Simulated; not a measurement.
# Gd2HAu6: what a guessed cell relaxes into, part 2 of 2

The task: take a trial cell of Gd2HAu6 to zero force and stress.

DFT PBE, scalar-relativistic, plane waves, PAW. The steps go on from the part before.

## Step 4: Full relaxation

The end of the coarse run is made exact in the group found at a tolerance of 0.06 Å and reduced to its primitive cell.

Contents of input.yaml:

```yaml
crystal:
  lattice:
    - [0.0, 4.4216345722, 4.4216345722]
    - [4.4216345722, 0.0, 4.4216345722]
    - [4.4216345722, 4.4216345722, 0.0]
  atoms:
    - { symbol: Gd, position: [0.25, 0.25, 0.25], spin: 7.62 }
    - { symbol: Gd, position: [0.75, 0.75, 0.75], spin: 7.62 }
    - { symbol: H, position: [0.0, 0.0, 0.0] }
    - { symbol: Au, position: [0.7471622291, 0.2528377709, 0.7471622291] }
    - { symbol: Au, position: [0.2528377709, 0.2528377709, 0.7471622291] }
    - { symbol: Au, position: [0.7471622291, 0.7471622291, 0.2528377709] }
    - { symbol: Au, position: [0.2528377709, 0.7471622291, 0.2528377709] }
    - { symbol: Au, position: [0.2528377709, 0.7471622291, 0.7471622291] }
    - { symbol: Au, position: [0.7471622291, 0.2528377709, 0.2528377709] }
basis:
  ecutwfc: 420
kpoints:
  mp_grid: { grid: [8, 8, 8] }
hamiltonian:
  xc: pbe
scf:
  occupations: { method: gaussian, width: 0.1 }
output:
  forces: true
  stress: true
  eigenvalues: true
  populations: true
magnetization:
  spin_polarized: true
relax:
  adjacent_minimum: "off"
  f_tol: 0.01
  max_steps: 80
  cell: { stress_tol: 0.05 }
```

Started as:

```sh
$ dft run input.yaml --threads 1 --pin off --max-ram 2048MiB --backend cpu --events-out ev --progress --plain --runs-dir out
```

What it wrote:

```text
Warning: RAYON_NUM_THREADS=1 ignored (pool sized by the plan → 1); use --threads N
Gd: projections on atomic orbitals take those of the free atom [Kr 4d10] 4f7 5s2 5p6 5d1 6s2, of charge +0.00 (hamiltonian.pseudopotentials.projection_atoms); the dataset's partial waves leave at most 2.5e-4 of an orbital's norm unspanned inside its sphere
Engine: dft, aarch64-unknown-linux-gnu
Pseudopotentials: kind: paw
Pseudopotential: Gd, paw, valence charge 18, recommended cutoff 420 eV (normal), Gd.paw
Pseudopotential: H, paw, valence charge 1, recommended cutoff 420 eV (normal), H.paw
Pseudopotential: Au, paw, valence charge 19, recommended cutoff 420 eV (normal), Au.paw
Functional definition: PBE
  parameter kappa = 0.804
  parameter beta = 0.06672455060314922
  exchange = pbe_x(kappa = kappa, mu = beta*pi^2/3)
  correlation = pbe_c(beta = beta)
Crystal: 9 atoms, lattice volume = 172.893 Å³
Basis set: ecut = 420 eV, 3383 PW (Γ), exchange–correlation on 90×90×90 points (8 copies of the dense FFT grid, shifted against one another)
Bands: 100, of which v1, the nominal top of the filled ones, is band 76 counted from 1 (75 counted from 0)
Symmetry: 48 space group operations
Space group: Fm-3m (ITA 225), of the structure as read, at distance tolerance 5.6e-5 Å
Magnetic group: BNS 225.116 (UNI 1618), of the structure as read, at distance tolerance 5.6e-5 Å
k-points: 29 of 512
Non-local potential: Gd, projectors of the file, l = 0: 3, l = 1: 2, l = 2: 2, l = 3: 3
Non-local potential: H, projectors of the file, l = 0: 2, l = 1: 1
Non-local potential: Au, projectors of the file, l = 0: 3, l = 1: 2, l = 2: 2, l = 3: 1
PAW form: soft (Blöchl's): semilocal exchange-correlation on the pseudo side does not see the compensation charge
PAW one-centre angular grid: Gd, 590 points (default); XC on 64 Gauss nodes
PAW one-centre angular grid: H, 110 points (default); XC on 64 Gauss nodes
PAW one-centre angular grid: Au, 590 points (default); XC on 64 Gauss nodes
Initial density: superposition of atomic densities (chi_scale 0.1, normalization cell, long waves kept (reshape's long-wave potential 0.00 eV rms))
Starting moments: Σ|m| = 15.24 μB on 2 of 9 sites
Initial wavefunctions: pseudopotential atomic-orbital guess
Functional: x = pbe(κ = 0.804, μ = 0.2195149727645171), c = pbe(β = 0.06672455060314922)
SCF iter   1: F=—  HF=-97599.495541 eV  |F-HF|=—  |Δ(HF+E_count)|=         —  Δρ=1.07e-1 (↑1.02e-1 ↓1.07e-1)  dr2=1.56e2  dr2_m=1.60e-1  M=16.231 μB ∫|m|=16.277 μB  β_m=0.30  ethr=3.10e-3  ⟨swp⟩=5.6  Hψ=18087  notcnv=0  defer=6
Mixer restart at iter 1: flushing history
preconditioner: auto → Kerker (q_TF=auto, 2.667 Å⁻¹)  [metal: Δε(μ)=0.006 eV  Ē_g=8.319 eV  σ=0.100 eV  W_gap=0.03  n_scr=58 (ndim 8)  ℏωp=28.1 eV  f_vac=0.000  D(μ)=31.09/eV (n_scr^D=536)]
spin=Collinear: Kerker preconditioning applied to the charge; magnetization (m = ρ↑ − ρ↓) channel mixes plain (no charge-response kernel on spin).
SCF iter   2: F=—  HF=-97582.324935 eV  |F-HF|=—  |Δ(HF+E_count)|=    1.72e1  Δρ=3.52e-2 (↑3.49e-2 ↓3.52e-2)  dr2=1.79e1  dr2_m=3.60e-2  M=14.273 μB ∫|m|=14.339 μB  β_m=0.36  ethr=3.10e-3  ⟨swp⟩=3.1  Hψ=12121  notcnv=0  defer=474
SCF iter   3: F=—  HF=-97579.267607 eV  |F-HF|=—  |Δ(HF+E_count)|=    3.06e0  Δρ=1.37e-2 (↑1.35e-2 ↓1.37e-2)  dr2=2.85e0  dr2_m=3.86e-2  M=13.819 μB ∫|m|=13.890 μB  β_m=0.43  ethr=3.10e-3  ⟨swp⟩=2.2  Hψ=9792  notcnv=0  defer=586
SCF iter   4: F=—  HF=-97578.844747 eV  |F-HF|=—  |Δ(HF+E_count)|=   4.23e-1  Δρ=7.97e-3 (↑5.95e-3 ↓7.97e-3)  dr2=4.04e-1  dr2_m=2.46e-2  M=13.702 μB ∫|m|=13.766 μB  β_m=0.70  ethr=1.89e-3  ⟨swp⟩=2.1  Hψ=7061  notcnv=0  defer=620
SCF iter   5: F=—  HF=-97579.063006 eV  |F-HF|=—  |Δ(HF+E_count)|=   2.18e-1  Δρ=8.05e-3 (↑2.45e-3 ↓8.05e-3)  dr2=1.18e-1  dr2_m=3.17e-2  M=13.785 μB ∫|m|=13.846 μB  β_m=0.85  ethr=2.68e-4  ⟨swp⟩=2.5  Hψ=11506  notcnv=0  defer=619
SCF iter   6: F=—  HF=-97579.224538 eV  |F-HF|=—  |Δ(HF+E_count)|=   1.62e-1  Δρ=4.71e-3 (↑1.01e-3 ↓4.71e-3)  dr2=3.67e-2  dr2_m=8.70e-3  M=13.955 μB ∫|m|=14.009 μB  β_m=0.93  ethr=7.79e-5  ⟨swp⟩=2.0  Hψ=9877  notcnv=0  defer=638
SCF iter   7: F=—  HF=-97579.272621 eV  |F-HF|=—  |Δ(HF+E_count)|=   4.81e-2  Δρ=5.59e-4 (↑5.59e-4 ↓4.37e-4)  dr2=2.92e-3  dr2_m=6.64e-5  M=14.111 μB ∫|m|=14.163 μB  β_m=0.96  ethr=2.43e-5  ⟨swp⟩=2.0  Hψ=9912  notcnv=0  defer=635
SCF iter   8: F=—  HF=-97579.274191 eV  |F-HF|=—  |Δ(HF+E_count)|=   1.57e-3  Δρ=3.39e-4 (↑3.39e-4 ↓2.79e-4)  dr2=1.33e-3  dr2_m=1.61e-5  M=14.090 μB ∫|m|=14.142 μB  β_m=0.98  ethr=1.93e-6  ⟨swp⟩=2.1  Hψ=7745  notcnv=0  defer=620
SCF iter   9: F=—  HF=-97579.274019 eV  |F-HF|=—  |Δ(HF+E_count)|=   1.72e-4  Δρ=1.40e-4 (↑1.40e-4 ↓1.40e-4)  dr2=3.04e-4  dr2_m=4.11e-6  M=14.085 μB ∫|m|=14.137 μB  β_m=0.99  ethr=8.82e-7  ⟨swp⟩=1.0  Hψ=5800  notcnv=0  defer=620
SCF iter  10: F=—  HF=-97579.273954 eV  |F-HF|=—  |Δ(HF+E_count)|=   6.52e-5  Δρ=2.43e-5 (↑1.82e-5 ↓2.43e-5)  dr2=2.34e-6  dr2_m=2.29e-7  M=14.083 μB ∫|m|=14.136 μB  β_m=1.00  ethr=2.01e-7  ⟨swp⟩=2.0  Hψ=8588  notcnv=0  defer=620
SCF iter  11: F=—  HF=-97579.273955 eV  |F-HF|=—  |Δ(HF+E_count)|=   1.13e-6  Δρ=1.25e-5 (↑1.07e-5 ↓1.25e-5)  dr2=1.17e-7  dr2_m=1.80e-7  M=14.083 μB ∫|m|=14.135 μB  β_m=0.95  ethr=1.55e-9  ⟨swp⟩=2.0  Hψ=8900  notcnv=0  defer=620
SCF iter  12: F=—  HF=-97579.273956 eV  |F-HF|=—  |Δ(HF+E_count)|=   1.24e-6  Δρ=4.41e-6 (↑2.30e-6 ↓4.41e-6)  dr2=4.88e-8  dr2_m=1.07e-8  M=14.082 μB ∫|m|=14.134 μB  β_m=0.97  ethr=7.72e-11  ⟨swp⟩=2.0  Hψ=8929  notcnv=0  defer=620
SCF iter  13: F=—  HF=-97579.273956 eV  |F-HF|=—  |Δ(HF+E_count)|=   9.91e-8  Δρ=8.73e-7 (↑7.76e-7 ↓8.73e-7)  dr2=6.74e-9  dr2_m=1.33e-10  M=14.082 μB ∫|m|=14.134 μB  β_m=0.99  ethr=3.23e-11  ⟨swp⟩=2.0  Hψ=8825  notcnv=0  defer=620
SCF iter  14: F=-97579.273956 eV  HF=-97579.273956 eV  |F-HF|=1.50e-9  |Δ(HF+E_count)|=   1.96e-9  Δρ=6.88e-7 (↑1.88e-7 ↓6.88e-7)  dr2=1.63e-9  dr2_m=1.60e-10  M=14.082 μB ∫|m|=14.134 μB  ethr=4.46e-12  ⟨swp⟩=9.4  Hψ=23199  notcnv=0
SCF 1 converged in 14 iterations: F = -97579.273956 eV  dr2 = 1.63e-9
relax step   1: F+E_penalty+E_count = -97579.27395622 eV  Δ(F+E_penalty+E_count) = +0.000e0 eV  max|allowed force component| = 1.248e-2 eV/Å  Δτ_max = 0.0000 Å  P = -0.095 GPa  Ω = 172.893 Å³  (14 SCF iters, dr2 threshold 1.00e-7 eV, accepted)
[... 17 lines left out ...]
relax step   2: F+E_penalty+E_count = -97579.27411613 eV  Δ(F+E_penalty+E_count) = -1.599e-4 eV  max|allowed force component| = 4.527e-3 eV/Å  Δτ_max = 0.0028 Å  P = +0.127 GPa  Ω = 172.500 Å³  energy of the carried Pulay correction = +1.302e-4 eV  (9 SCF iters, dr2 threshold 2.26e-8 eV, accepted)
[... 13 lines left out ...]
relax step   3: F+E_penalty+E_count = -97579.27412808 eV  Δ(F+E_penalty+E_count) = -1.195e-5 eV  max|allowed force component| = 1.841e-3 eV/Å  Δτ_max = 0.0003 Å  P = -0.013 GPa  Ω = 172.755 Å³  energy of the carried Pulay correction = +4.566e-5 eV  (8 SCF iters, dr2 threshold 4.02e-8 eV, accepted)
[... 10 lines left out ...]
relax step   4: F+E_penalty+E_count = -97579.27408726 eV  Δ(F+E_penalty+E_count) = +4.082e-5 eV  max|allowed force component| = 1.843e-3 eV/Å  Δτ_max = 0.0000 Å  P = -0.013 GPa  Ω = 172.755 Å³  stress off target by 1.35e-2 GPa  SCF on the basis re-selected at this cell (its energy is not comparable with the rows above)  (5 SCF iters)
basis re-selected at this cell: Δ(F+E_penalty+E_count) = +4.082e-5 eV, ΔP = -0.000 GPa vs the last step (what re-selecting the basis moved, of the pressure what is left beyond the Pulay correction that the steps carried, after the strain that the cell walked since its last selection, with what the two solves' SCF thresholds leave and, on support functions, any second-order correction that the steps lacked; it is no measure of the basis error at this ecutwfc). This SCF's stress stands 1.35e-2 GPa from its target on what of the cell is left free (relax.cell.stress_tol is 5.00e-2 GPa) and its largest allowed force component is 1.84e-3 eV/Å (relax.f_tol is 1.00e-2 eV/Å): within both
SCF converged after 5 iterations
Magnetization: 14.0816 μB (82.5408 up, 68.4592 down)
Absolute magnetization: 14.1399 μB (∫|ρ↑−ρ↓|, with the PAW one-centre terms)
Spin contamination: 0.0602 ħ² per cell (⟨S²⟩ above its minimum at these occupations)
Per-site moments (μB) at R_I (Å): [(6.922377700722604, 1.2893994872229912), (6.922377700722603, 1.2893994872229912), (-0.0006724768391400824, 0.9210456241186199), (0.0007662355990008188, 0.9210456241186207), (0.0007662355990006088, 0.9210456241186199), (0.0007662355990009096, 0.9210456241186203), (0.0007662355990011493, 0.9210456241186199), (0.0007662355990008541, 0.9210456241186207), (0.0007662355990016635, 0.9210456241186199)]
Free energy (F): -97579.274087 eV
Harris-Foulkes:  -97579.274087 eV  (|F-HF|=7.28e-11)
Internal energy: -97579.251332 eV  (E = F + TS)
E sigma→0 (E₀):  -97579.262710 eV
Entropy (-TS):   -0.022755 eV (-2.528 meV/atom)
Fermi energy:    17.077314 eV
--- Per-component energies (eV) ---
  E_band       = -1560.975821
  E_kinetic    = 4441.165013
  E_local      = -15486.382927  (includes V_loc(G=0)·N_el)
  E_nonlocal   = 1021.913138
  E_hartree    = 6506.216194
  E_xc         = -1843.780250
  E_vxc        = -2168.899418  (∫ρ·V_xc dr)
  E_paw        = -71140.128393  (= ΣΔE_a)
  E_vpaw       = -2381.211950  (= ΣTr[D̂ρ^β])
  E_aug_tail   = 0.007438  (compensation charges beyond the density's cutoff)
  E_ewald      = -21078.261545
  E_smearing   = -0.022755  (= −TS)
  E_closure    = -0.000000  (closes the sum)
  Σ components = -97579.274087   (vs F -97579.274087, Δ=0.00e0)
--- Forces (eV/Å), atoms counted from 1 ---
  atom   1  Gd     0.00000000     0.00000000     0.00000000
  atom   2  Gd    -0.00000000    -0.00000000    -0.00000000
  atom   3  H     -0.00000000     0.00000000     0.00000000
  atom   4  Au     0.00000000    -0.00184300     0.00000000
  atom   5  Au    -0.00000000     0.00000000     0.00184300
  atom   6  Au     0.00000000    -0.00000000    -0.00184300
  atom   7  Au    -0.00000000     0.00184300    -0.00000000
  atom   8  Au    -0.00184300     0.00000000     0.00000000
  atom   9  Au     0.00184300    -0.00000000    -0.00000000
  max |Σ_I F_I| component: 5.71e-18 eV/Å
--- Stress (GPa, compression-positive) ---
       -0.013462      -0.000000      -0.000000
       -0.000000      -0.013462      -0.000000
        0.000000       0.000000      -0.013462
  P = ⅓ Tr σ = -0.0135 GPa (-0.135 kbar)
--- Band table (eV; the first three rows and the last of 58) ---
  k-point 0 ↑: bands = ["-88.6533", "-88.6512", "-88.6512", "-88.6512", "-88.6501", "-88.6501", "-40.1353", "-40.1353", "-40.1353", "-40.1224", "-40.1224", "-40.1224", "-40.1081", "-40.1081", "-40.1081", "-40.0884", "-40.0884", "-40.0884", "-40.0610", "-40.0069", "-40.0069", "-40.0069", "-39.9911", "-39.9911", "-28.3535", "-28.3498", "-5.8204", "-5.8204", "-5.8204", "-5.7792", "-5.7792", "-5.7792", "8.0362", "10.3197", "10.6996", "10.6996", "10.6996", "10.9702", "10.9702", "11.1746", "11.2505", "11.2505", "11.2505", "12.2439", "12.2811", "12.2811", "12.2811", "12.2818", "12.2843", "12.2843", "12.2843", "12.2860", "12.2860", "12.2860", "12.3024", "12.3024", "12.3024", "12.3360", "12.3360", "12.3360", "12.7676", "12.7676", "12.7676", "12.7901", "12.7901", "12.7901", "13.0336", "13.0336", "13.6643", "13.6643", "13.9942", "14.1253", "14.2318", "14.2318", "14.2318", "14.4940", "14.4940", "14.4940", "16.4711", "16.4711", "16.4711", "17.0229", "17.0229", "17.0229", "17.8633", "17.8633", "18.2679", "18.2679", "18.2679", "20.7976", "20.7976", "20.9472", "20.9472", "20.9472", "22.2000", "23.1310", "23.1310", "23.1603", "23.1603", "23.1603"]
[... 3 lines left out ...]
--- Relaxed structure (3 steps of the walk, 3 accepted, 1 SCFs on fresh bases) ---
  F+E_penalty+E_count = -97579.27408726 eV   max|allowed force component| = 1.843e-3 eV/Å   (the final SCF, on the basis selected at the relaxed cell)
  cell:  # Å, volume = 172.7554 Å³
    - [-1.273843008223896e-35, 4.420457069594688, 4.420457069594688]
    - [4.420457069594688, -2.1655331139806256e-34, 4.420457069594688]
    - [4.420457069594688, 4.420457069594688, -1.0190744065791179e-34]
  atoms:
    - { symbol: Gd, position: [0.25, 0.25, 0.25] }
    - { symbol: Gd, position: [0.75, 0.75, 0.75] }
    - { symbol: H, position: [6.811220267463341e-22, 3.405610133731808e-21, -6.811220267463337e-22] }
    - { symbol: Au, position: [0.7474426465976368, 0.2525573534023632, 0.7474426465976367] }
    - { symbol: Au, position: [0.25255735340236307, 0.25255735340236307, 0.7474426465976369] }
    - { symbol: Au, position: [0.7474426465976368, 0.7474426465976368, 0.2525573534023632] }
    - { symbol: Au, position: [0.25255735340236307, 0.7474426465976369, 0.25255735340236307] }
    - { symbol: Au, position: [0.2525573534023632, 0.7474426465976368, 0.7474426465976367] }
    - { symbol: Au, position: [0.7474426465976369, 0.25255735340236307, 0.25255735340236307] }
--- Löwdin populations: 9 sites ---
  site symbol       q [e]    m [muB]
     0     Gd     18.0923     7.0406
     1     Gd     18.0923     7.0406
     2      H      1.0492    -0.0011
     3     Au     18.8119    -0.0049
     4     Au     18.8119    -0.0049
     5     Au     18.8119    -0.0049
     6     Au     18.8119    -0.0049
     7     Au     18.8119    -0.0049
     8     Au     18.8119    -0.0049
  spilling = 0.005927 (of n_electrons = 151.000000)
```

Run time: 4.4 min. Hardware: 1 thread of Arm Neoverse V2, shared host; peak memory 0.97 GiB.

Step by step:

```
step  E - E(step 1) (eV/cell)  largest force component (eV/Å)  pressure (GPa)  volume (Å³)
   1                   0.0000                          0.0125           -0.10       172.89
   2                  -0.0002                          0.0045            0.13       172.50
   3                  -0.0002                          0.0018           -0.01       172.76
   4                  -0.0001                          0.0018           -0.01       172.76
```

Step 1 is the start. Step 4 repeats the geometry before it on a plane-wave basis chosen anew for that cell, so its energy need not be comparable with the rows above.

Lengths and angles in the start's conventional setting:

|  | before | after | change |
| --- | --- | --- | --- |
| a (Å) | 8.843 | 8.841 | 0.0 % |
| b (Å) | 8.843 | 8.841 | 0.0 % |
| c (Å) | 8.843 | 8.841 | 0.0 % |
| volume (Å³/atom) | 19.21 | 19.20 | -0.1 % |
| shortest distance (Å) | 2.236 | 2.233 | -0.1 % |
| space group (0.01 Å) | Fm-3m | Fm-3m | same |

Forces and stress were held to the start's 48 operations: a distortion of lower symmetry was not tested.

By site:

| atom | moment in the atom's sphere (μB) | Löwdin electrons |
| --- | --- | --- |
| Gd1 | 6.92 | 18.09 |
| Gd2 | 6.92 | 18.09 |
| H3 | 0.00 | 1.05 |
| Au4 | 0.00 | 18.81 |
| Au5 | 0.00 | 18.81 |
| Au6 | 0.00 | 18.81 |
| Au7 | 0.00 | 18.81 |
| Au8 | 0.00 | 18.81 |
| Au9 | 0.00 | 18.81 |

The Löwdin counts miss 0.89 of the 151 electrons, which the atomic orbitals do not span, so they are no charges.

## Step 5: What came out

The summary covers parts 1 to 2. Changes of volume or cell count from the first structure of part 1.

| quantity | value |
| --- | --- |
| symmetry at the end (tolerance 0.05 Å) | space group Fm-3m (No. 225) |
| conventional cell | a = 8.841 Å, b = 8.841 Å, c = 8.841 Å, α = 90.00°, β = 90.00°, γ = 90.00° |
| volume | 19.20 Å³/atom |
| energy over the elements (uncorrected; H, N, O, F and Cl as molecules) | -0.33 eV/atom |
| gap on the mesh | none (metal) |
| total moment | 14.08 μB/cell |

What this shows: The space group Fm-3m (No. 225) is kept, and the volume per atom grows by 16.2 % from the first guess. It lies below the elements, which doesn't yet make it stable: competing phases were not computed in this session. No finished test with a distortion of lower symmetry is shown, so the end may be a saddle point. The runs treat Au, Gd without spin-orbit coupling. The open f shell has no Hubbard U here, which places its levels poorly. Other magnetic orders were not searched.
